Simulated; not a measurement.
# SiB2NH7: a few dozen steps of dynamics

Aim: follow SiB2NH7 for 20 steps with a Langevin thermostat (1500 K) and see how far bonds stretch and how energy moves between motion and potential.

Computed with an electronic-structure code, Gaussian basis. Level: r2SCAN/6-31G*.

### 1 The relaxed structure

The geometry comes from an earlier relaxation with PBE0-D4 in a triple-zeta def2 set; it is a stationary point, not always the lowest conformer.

SMILES `BB(N)[SiH3]`, 11 atoms, charge 0, spin multiplicity 1.

Atoms are counted from 1 here; the program's logs count them from 0.

Bond lengths: B1–B2 1.645 Å, B1–H5 1.201 Å, B1–H6 1.201 Å, B2–N3 1.390 Å, B2–Si4 2.048 Å, N3–H7 1.007 Å, N3–H8 1.007 Å, Si4–H9 1.490 Å, Si4–H10 1.496 Å, Si4–H11 1.490 Å. Angles: B2–B1–H5 121.7°, B2–B1–H6 121.8°, H5–B1–H6 115.8°, B1–B2–N3 132.3°, B1–B2–Si4 111.5°, N3–B2–Si4 116.2°, B2–N3–H7 123.5°, B2–N3–H8 123.5°, H7–N3–H8 113.0°, B2–Si4–H9 112.4°, B2–Si4–H10 109.2°, B2–Si4–H11 112.4°, H9–Si4–H10 107.7°, H9–Si4–H11 107.3°, H10–Si4–H11 107.7°.

Geometry (Å):

```mol
B2H7NSi
  3D, bonds by distance, orders not assigned

 11 10  0  0  0  0  0  0  0  0999 V2000
   -1.0260    1.4742    0.0477 B   0  0
   -0.3096    0.0325    0.3845 B   0  0
   -0.4825   -0.8775    1.4204 N   0  0
    1.0916   -0.4588   -1.0259 Si  0  0
   -1.9654    1.5545   -0.6957 H   0  0
   -0.5381    2.5170    0.3884 H   0  0
   -1.1408   -0.7462    2.1709 H   0  0
    0.0377   -1.7361    1.4982 H   0  0
    0.5024   -0.5924   -2.3876 H   0  0
    1.7100   -1.7725   -0.6672 H   0  0
    2.1860    0.5482   -1.1130 H   0  0
  1  2  8  0
  2  3  8  0
  2  4  8  0
  1  5  8  0
  1  6  8  0
  3  7  8  0
  3  8  8  0
  4  9  8  0
  4 10  8  0
  4 11  8  0
M  END
```

### 2 Dynamics

The input, in.yaml:

```yaml
crystal:
  periodic: [false, false, false]
  atoms:
    - {symbol: B, position_ang: [-1.025956, 1.474187, 0.047660]}
    - {symbol: B, position_ang: [-0.309641, 0.032451, 0.384472]}
    - {symbol: N, position_ang: [-0.482451, -0.877506, 1.420419]}
    - {symbol: Si, position_ang: [1.091615, -0.458812, -1.025894]}
    - {symbol: H, position_ang: [-1.965442, 1.554496, -0.695743]}
    - {symbol: H, position_ang: [-0.538052, 2.517027, 0.388409]}
    - {symbol: H, position_ang: [-1.140846, -0.746184, 2.170917]}
    - {symbol: H, position_ang: [0.037678, -1.736081, 1.498190]}
    - {symbol: H, position_ang: [0.502403, -0.592415, -2.387634]}
    - {symbol: H, position_ang: [1.710018, -1.772495, -0.667160]}
    - {symbol: H, position_ang: [2.185974, 0.548232, -1.113037]}
basis:
  gaussian: {orbitals: "6-31G*"}
hamiltonian: {xc: {name: r2SCAN}}
md: {timestep: 2 fs, n_steps: 20, ensemble: nvt_langevin, temperature: 1500, initial_velocities: maxwell_boltzmann, friction: 0.01, seed: 261}
```

The run is started by

```console
> dft run in.yaml --threads 2 --pin off --events-out ev --progress --plain --max-ram 4352MiB
```

The log of the run:

```text
Functional definition: r2SCAN
  name "r2SCAN"
  cite "Furness, Kaplan, Ning, Perdew & Sun, J. Phys. Chem. Lett. 11, 8208 (2020) doi:10.1021/acs.jpclett.0c02405"
  cite "Furness, Kaplan, Ning, Perdew & Sun, J. Phys. Chem. Lett. 11, 9248 (2020) doi:10.1021/acs.jpclett.0c03077"
  parent r2scan
  parameter k0 = 0.174
  parameter k1 = 0.065
  parameter a1 = 4.9479
  exchange = r2scan_x(k0 = k0, k1 = k1, a1 = a1)
  correlation = r2scan_c
984 factors; their error is unknown
mean field evaluation 1: about -10825.4541 eV, gradient 4.9e1 eV
mean field evaluation 2: about -10816.0792 eV, gradient 7.8e1 eV
mean field evaluation 4: about -10830.6147 eV, gradient 3.3e0 eV
mean field evaluation 8: about -10830.6533 eV, gradient 4.2e-2 eV
mean field evaluation 16: about -10830.5724 eV, gradient 8.3e-6 eV
mean field -10830.57237856 eV, -398.0161936864 hartree, gradient 8.4e-6 eV, S^2 0.000000; 0 other end points of the search recorded, 0 dependent functions left out
the calculation of the forces begins
reference -10830.57238832 eV, -398.0161940451 hartree; 19, 19 occupied and 59, 59 virtual orbitals, 984 factors
md step     0: t =     0.00 fs  T =  1363.6 K  F+E_penalty+E_count = -10830.57237856 eV  E_kin = 1.938900 eV  (26 SCF iters)
these checks for a lower state are left out or cut short: starts, cluster_reference, orbital_swaps, neighbouring_geometries, increment
984 factors; their error is unknown
mean field -10829.98328322 eV, -397.9945448319 hartree, gradient 1.6e-5 eV, S^2 0.000000; 0 other end points of the search recorded, 0 dependent functions left out
the calculation of the forces begins
reference -10829.98329306 eV, -397.9945451936 hartree; 19, 19 occupied and 59, 59 virtual orbitals, 984 factors
md step     1: t =     2.00 fs  T =   932.8 K  F+E_penalty+E_count = -10829.98328322 eV  E_kin = 1.326310 eV  (29 SCF iters)
these checks for a lower state are left out or cut short: starts, cluster_reference, orbital_swaps, neighbouring_geometries, increment
984 factors; their error is unknown
mean field -10829.91936036 eV, -397.9921957104 hartree, gradient 1.2e-5 eV, S^2 0.000000; 0 other end points of the search recorded, 0 dependent functions left out
the calculation of the forces begins
reference -10829.91937022 eV, -397.9921960725 hartree; 19, 19 occupied and 59, 59 virtual orbitals, 984 factors
md step     2: t =     4.00 fs  T =   852.5 K  F+E_penalty+E_count = -10829.91936036 eV  E_kin = 1.212194 eV  (28 SCF iters)
these checks for a lower state are left out or cut short: starts, cluster_reference, orbital_swaps, neighbouring_geometries, increment
984 factors; their error is unknown
mean field evaluation 32: about -10829.6597 eV, gradient 8.5e0 eV
mean field -10829.81654364 eV, -397.9884172653 hartree, gradient 2.3e-5 eV, S^2 0.000000; 0 other end points of the search recorded, 0 dependent functions left out
the calculation of the forces begins
reference -10829.81655344 eV, -397.9884176257 hartree; 19, 19 occupied and 59, 59 virtual orbitals, 984 factors
md step     3: t =     6.00 fs  T =   895.7 K  F+E_penalty+E_count = -10829.81654364 eV  E_kin = 1.273517 eV  (28 SCF iters)
these checks for a lower state are left out or cut short: starts, cluster_reference, orbital_swaps, neighbouring_geometries, increment
984 factors; their error is unknown
mean field -10829.46024829 eV, -397.9753236530 hartree, gradient 1.4e-5 eV, S^2 0.000000; 0 other end points of the search recorded, 0 dependent functions left out
the calculation of the forces begins
reference -10829.46025810 eV, -397.9753240132 hartree; 19, 19 occupied and 59, 59 virtual orbitals, 984 factors
md step     4: t =     8.00 fs  T =   698.1 K  F+E_penalty+E_count = -10829.46024829 eV  E_kin = 0.992620 eV  (29 SCF iters)
these checks for a lower state are left out or cut short: starts, cluster_reference, orbital_swaps, neighbouring_geometries, increment
984 factors; their error is unknown
mean field -10829.45289003 eV, -397.9750532419 hartree, gradient 1.9e-5 eV, S^2 0.000000; 0 other end points of the search recorded, 0 dependent functions left out
the calculation of the forces begins
reference -10829.45289993 eV, -397.9750536055 hartree; 19, 19 occupied and 59, 59 virtual orbitals, 984 factors
md step     5: t =    10.00 fs  T =   730.9 K  F+E_penalty+E_count = -10829.45289003 eV  E_kin = 1.039264 eV  (28 SCF iters)
these checks for a lower state are left out or cut short: starts, cluster_reference, orbital_swaps, neighbouring_geometries, increment
984 factors; their error is unknown
mean field -10829.55918927 eV, -397.9789596666 hartree, gradient 1.0e-5 eV, S^2 0.000000; 0 other end points of the search recorded, 0 dependent functions left out
the calculation of the forces begins
reference -10829.55919915 eV, -397.9789600299 hartree; 19, 19 occupied and 59, 59 virtual orbitals, 984 factors
md step     6: t =    12.00 fs  T =   985.2 K  F+E_penalty+E_count = -10829.55918927 eV  E_kin = 1.400758 eV  (28 SCF iters)
these checks for a lower state are left out or cut short: starts, cluster_reference, orbital_swaps, neighbouring_geometries, increment
984 factors; their error is unknown
mean field evaluation 64: about -10829.6497 eV, gradient 1.5e-3 eV
mean field -10829.64966525 eV, -397.9822845979 hartree, gradient 2.0e-5 eV, S^2 0.000000; 0 other end points of the search recorded, 0 dependent functions left out
the calculation of the forces begins
reference -10829.64967503 eV, -397.9822849570 hartree; 19, 19 occupied and 59, 59 virtual orbitals, 984 factors
md step     7: t =    14.00 fs  T =   948.3 K  F+E_penalty+E_count = -10829.64966525 eV  E_kin = 1.348343 eV  (28 SCF iters)
these checks for a lower state are left out or cut short: starts, cluster_reference, orbital_swaps, neighbouring_geometries, increment
984 factors; their error is unknown
mean field -10829.41157542 eV, -397.9735349580 hartree, gradient 8.1e-6 eV, S^2 0.000000; 0 other end points of the search recorded, 0 dependent functions left out
the calculation of the forces begins
reference -10829.41158510 eV, -397.9735353137 hartree; 19, 19 occupied and 59, 59 virtual orbitals, 984 factors
md step     8: t =    16.00 fs  T =   861.0 K  F+E_penalty+E_count = -10829.41157542 eV  E_kin = 1.224198 eV  (29 SCF iters)
these checks for a lower state are left out or cut short: starts, cluster_reference, orbital_swaps, neighbouring_geometries, increment
984 factors; their error is unknown
mean field -10829.69041063 eV, -397.9837819628 hartree, gradient 7.7e-6 eV, S^2 0.000000; 0 other end points of the search recorded, 0 dependent functions left out
the calculation of the forces begins
reference -10829.69042032 eV, -397.9837823189 hartree; 19, 19 occupied and 59, 59 virtual orbitals, 984 factors
md step     9: t =    18.00 fs  T =  1103.2 K  F+E_penalty+E_count = -10829.69041063 eV  E_kin = 1.568648 eV  (29 SCF iters)
these checks for a lower state are left out or cut short: starts, cluster_reference, orbital_swaps, neighbouring_geometries, increment
984 factors; their error is unknown
mean field -10829.41245621 eV, -397.9735673262 hartree, gradient 1.8e-5 eV, S^2 0.000000; 0 other end points of the search recorded, 0 dependent functions left out
the calculation of the forces begins
reference -10829.41246594 eV, -397.9735676837 hartree; 19, 19 occupied and 59, 59 virtual orbitals, 984 factors
md step    10: t =    20.00 fs  T =   935.1 K  F+E_penalty+E_count = -10829.41245621 eV  E_kin = 1.329649 eV  (28 SCF iters)
these checks for a lower state are left out or cut short: starts, cluster_reference, orbital_swaps, neighbouring_geometries, increment
984 factors; their error is unknown
mean field -10829.52873413 eV, -397.9778404609 hartree, gradient 7.2e-6 eV, S^2 0.000000; 0 other end points of the search recorded, 0 dependent functions left out
the calculation of the forces begins
reference -10829.52874383 eV, -397.9778408174 hartree; 19, 19 occupied and 59, 59 virtual orbitals, 984 factors
md step    11: t =    22.00 fs  T =   888.5 K  F+E_penalty+E_count = -10829.52873413 eV  E_kin = 1.263362 eV  (29 SCF iters)
these checks for a lower state are left out or cut short: starts, cluster_reference, orbital_swaps, neighbouring_geometries, increment
984 factors; their error is unknown
mean field evaluation 96: about -10829.4526 eV, gradient 2.4e-1 eV
mean field -10829.37319433 eV, -397.9721244789 hartree, gradient 7.8e-6 eV, S^2 0.000000; 0 other end points of the search recorded, 0 dependent functions left out
the calculation of the forces begins
reference -10829.37320388 eV, -397.9721248298 hartree; 19, 19 occupied and 59, 59 virtual orbitals, 984 factors
md step    12: t =    24.00 fs  T =   710.1 K  F+E_penalty+E_count = -10829.37319433 eV  E_kin = 1.009649 eV  (29 SCF iters)
these checks for a lower state are left out or cut short: starts, cluster_reference, orbital_swaps, neighbouring_geometries, increment
984 factors; their error is unknown
mean field -10829.78278329 eV, -397.9871765956 hartree, gradient 7.9e-6 eV, S^2 0.000000; 0 other end points of the search recorded, 0 dependent functions left out
the calculation of the forces begins
reference -10829.78279295 eV, -397.9871769505 hartree; 19, 19 occupied and 59, 59 virtual orbitals, 984 factors
md step    13: t =    26.00 fs  T =  1049.2 K  F+E_penalty+E_count = -10829.78278329 eV  E_kin = 1.491801 eV  (28 SCF iters)
these checks for a lower state are left out or cut short: starts, cluster_reference, orbital_swaps, neighbouring_geometries, increment
984 factors; their error is unknown
mean field -10829.57743854 eV, -397.9796303149 hartree, gradient 2.1e-5 eV, S^2 0.000000; 0 other end points of the search recorded, 0 dependent functions left out
the calculation of the forces begins
reference -10829.57744819 eV, -397.9796306699 hartree; 19, 19 occupied and 59, 59 virtual orbitals, 984 factors
md step    14: t =    28.00 fs  T =   924.4 K  F+E_penalty+E_count = -10829.57743854 eV  E_kin = 1.314370 eV  (28 SCF iters)
these checks for a lower state are left out or cut short: starts, cluster_reference, orbital_swaps, neighbouring_geometries, increment
984 factors; their error is unknown
mean field -10829.84642303 eV, -397.9895153127 hartree, gradient 1.4e-5 eV, S^2 0.000000; 0 other end points of the search recorded, 0 dependent functions left out
the calculation of the forces begins
reference -10829.84643264 eV, -397.9895156660 hartree; 19, 19 occupied and 59, 59 virtual orbitals, 984 factors
md step    15: t =    30.00 fs  T =  1119.9 K  F+E_penalty+E_count = -10829.84642303 eV  E_kin = 1.592305 eV  (28 SCF iters)
these checks for a lower state are left out or cut short: starts, cluster_reference, orbital_swaps, neighbouring_geometries, increment
984 factors; their error is unknown
mean field evaluation 128: about -10829.7219 eV, gradient 2.2e-5 eV
mean field -10829.72186357 eV, -397.9849378369 hartree, gradient 2.2e-5 eV, S^2 0.000000; 0 other end points of the search recorded, 0 dependent functions left out
the calculation of the forces begins
reference -10829.72187315 eV, -397.9849381892 hartree; 19, 19 occupied and 59, 59 virtual orbitals, 984 factors
md step    16: t =    32.00 fs  T =  1129.1 K  F+E_penalty+E_count = -10829.72186357 eV  E_kin = 1.605492 eV  (28 SCF iters)
these checks for a lower state are left out or cut short: starts, cluster_reference, orbital_swaps, neighbouring_geometries, increment
984 factors; their error is unknown
mean field -10829.53326458 eV, -397.9780069520 hartree, gradient 1.2e-5 eV, S^2 0.000000; 0 other end points of the search recorded, 0 dependent functions left out
the calculation of the forces begins
reference -10829.53327414 eV, -397.9780073033 hartree; 19, 19 occupied and 59, 59 virtual orbitals, 984 factors
md step    17: t =    34.00 fs  T =   979.8 K  F+E_penalty+E_count = -10829.53326458 eV  E_kin = 1.393135 eV  (28 SCF iters)
these checks for a lower state are left out or cut short: starts, cluster_reference, orbital_swaps, neighbouring_geometries, increment
984 factors; their error is unknown
mean field -10829.58276937 eV, -397.9798262193 hartree, gradient 1.9e-5 eV, S^2 0.000000; 0 other end points of the search recorded, 0 dependent functions left out
the calculation of the forces begins
reference -10829.58277892 eV, -397.9798265706 hartree; 19, 19 occupied and 59, 59 virtual orbitals, 984 factors
984 factors; their error is unknown
mean field evaluation 160: about -10829.5828 eV, gradient 1.4e-4 eV
mean field -10829.58276937 eV, -397.9798262193 hartree, gradient 2.2e-5 eV, S^2 0.000000; 1 other end points of the search recorded, 0 dependent functions left out
the calculation of the forces begins
reference -10829.58277892 eV, -397.9798265706 hartree; 19, 19 occupied and 59, 59 virtual orbitals, 984 factors
md step    18: t =    36.00 fs  T =  1013.7 K  F+E_penalty+E_count = -10829.58276937 eV  E_kin = 1.441363 eV  (27 SCF iters)
these checks for a lower state are left out or cut short: starts, cluster_reference, orbital_swaps, neighbouring_geometries, increment
984 factors; their error is unknown
mean field -10829.47478784 eV, -397.9758579716 hartree, gradient 8.3e-6 eV, S^2 0.000000; 0 other end points of the search recorded, 0 dependent functions left out
the calculation of the forces begins
reference -10829.47479738 eV, -397.9758583221 hartree; 19, 19 occupied and 59, 59 virtual orbitals, 984 factors
md step    19: t =    38.00 fs  T =   967.2 K  F+E_penalty+E_count = -10829.47478784 eV  E_kin = 1.375226 eV  (28 SCF iters)
these checks for a lower state are left out or cut short: starts, cluster_reference, orbital_swaps, neighbouring_geometries, increment
984 factors; their error is unknown
mean field -10829.40368060 eV, -397.9732448287 hartree, gradient 1.7e-5 eV, S^2 0.000000; 0 other end points of the search recorded, 0 dependent functions left out
the calculation of the forces begins
reference -10829.40369013 eV, -397.9732451787 hartree; 19, 19 occupied and 59, 59 virtual orbitals, 984 factors
984 factors; their error is unknown
mean field evaluation 192: about -10829.4037 eV, gradient 2.9e-4 eV
mean field -10829.40368060 eV, -397.9732448287 hartree, gradient 1.9e-5 eV, S^2 0.000000; 1 other end points of the search recorded, 0 dependent functions left out
the calculation of the forces begins
reference -10829.40369013 eV, -397.9732451787 hartree; 19, 19 occupied and 59, 59 virtual orbitals, 984 factors
md step    20: t =    40.00 fs  T =  1028.8 K  F+E_penalty+E_count = -10829.40368060 eV  E_kin = 1.462776 eV  (27 SCF iters)
Total energy: -10829.40369013 eV, -397.9732451787 hartree
Atom 0 at    -1.140212     1.326924    -0.409019 Å, force    -0.212030     1.009028     0.289968 eV/Å
Atom 1 at    -0.649499     0.118029     0.307615 Å, force     0.516041    -4.925214     2.304660 eV/Å
Atom 2 at    -0.940421    -0.921888     1.305435 Å, force    -1.082976     2.947599    -0.471669 eV/Å
Atom 3 at     1.066211    -0.298503    -0.795444 Å, force     0.101811     0.468040    -2.048859 eV/Å
Atom 4 at    -1.963032     1.471599    -1.132102 Å, force    -1.751844     0.467486    -2.181780 eV/Å
Atom 5 at    -0.393755     2.138615    -0.141949 Å, force     0.870260     2.028891     0.368825 eV/Å
Atom 6 at    -1.695856    -0.648500     1.989890 Å, force     1.181230    -0.618303    -0.831996 eV/Å
Atom 7 at    -0.134700    -1.295665     1.751437 Å, force     0.517507    -0.849401     0.572039 eV/Å
Atom 8 at     0.903106    -1.060619    -2.121073 Å, force    -0.265067    -0.275945     0.934756 eV/Å
Atom 9 at     2.089612    -0.898583     0.056390 Å, force     0.351193    -0.493220     0.435197 eV/Å
Atom 10 at     1.806255     0.806298    -1.517702 Å, force    -0.226126     0.241037     0.628859 eV/Å
Dipole moment:    -0.106099    -0.113577     0.572209 e Å
```

Run time: 25 s. Hardware: 2 threads of INTEL XEON PLATINUM 8581C at 2.10GHz, shared host.

### 3 Frames and traces

Every 1 steps, with energies from the start:

```csv
time (fs),T (K),potential (meV),B1–B2 (Å)
0.0,1364,0.0,1.645
2.0,933,589.1,1.687
4.0,853,653.0,1.719
6.0,896,755.8,1.741
8.0,698,1112.1,1.753
10.0,731,1119.5,1.760
12.0,985,1013.2,1.764
14.0,948,922.7,1.769
16.0,861,1160.8,1.766
18.0,1103,882.0,1.746
20.0,935,1159.9,1.721
22.0,889,1043.6,1.699
24.0,710,1199.2,1.688
26.0,1049,789.6,1.684
28.0,924,994.9,1.668
30.0,1120,726.0,1.641
32.0,1129,850.5,1.603
34.0,980,1039.1,1.559
36.0,1014,989.6,1.521
38.0,967,1097.6,1.494
40.0,1029,1168.7,1.489
```

Positions (Å) and forces (eV/Å) at 40.0 fs:

```xyz
11

B    -1.140    1.327   -0.409   -0.212    1.009    0.290
B    -0.649    0.118    0.308    0.516   -4.925    2.305
N    -0.940   -0.922    1.305   -1.083    2.948   -0.472
Si    1.066   -0.299   -0.795    0.102    0.468   -2.049
H    -1.963    1.472   -1.132   -1.752    0.467   -2.182
H    -0.394    2.139   -0.142    0.870    2.029    0.369
H    -1.696   -0.648    1.990    1.181   -0.618   -0.832
H    -0.135   -1.296    1.751    0.518   -0.849    0.572
H     0.903   -1.061   -2.121   -0.265   -0.276    0.935
H     2.090   -0.899    0.056    0.351   -0.493    0.435
H     1.806    0.806   -1.518   -0.226    0.241    0.629
```

### 4 What came out

```
                         quantity                           value
                           length              20 steps of 2.0 fs
temperature, first and last frame                    1364, 1029 K
         temperature, second half  mean 977 K, from 710 to 1129 K
           swing of the potential                        1199 meV
                   range of B1–B2                1.489 to 1.769 Å
```

**Reading.** The temperature starts at 1364 K and ranges from 698 to 1364 K; in so small a system it swings widely. B1–B2 swings most, by 0.28 Å; no bond breaks. A run of 40 fs gives no averages.

Hardware used: 2 threads of Intel Xeon Platinum 8581C. The machine was shared, and the program was a development build.
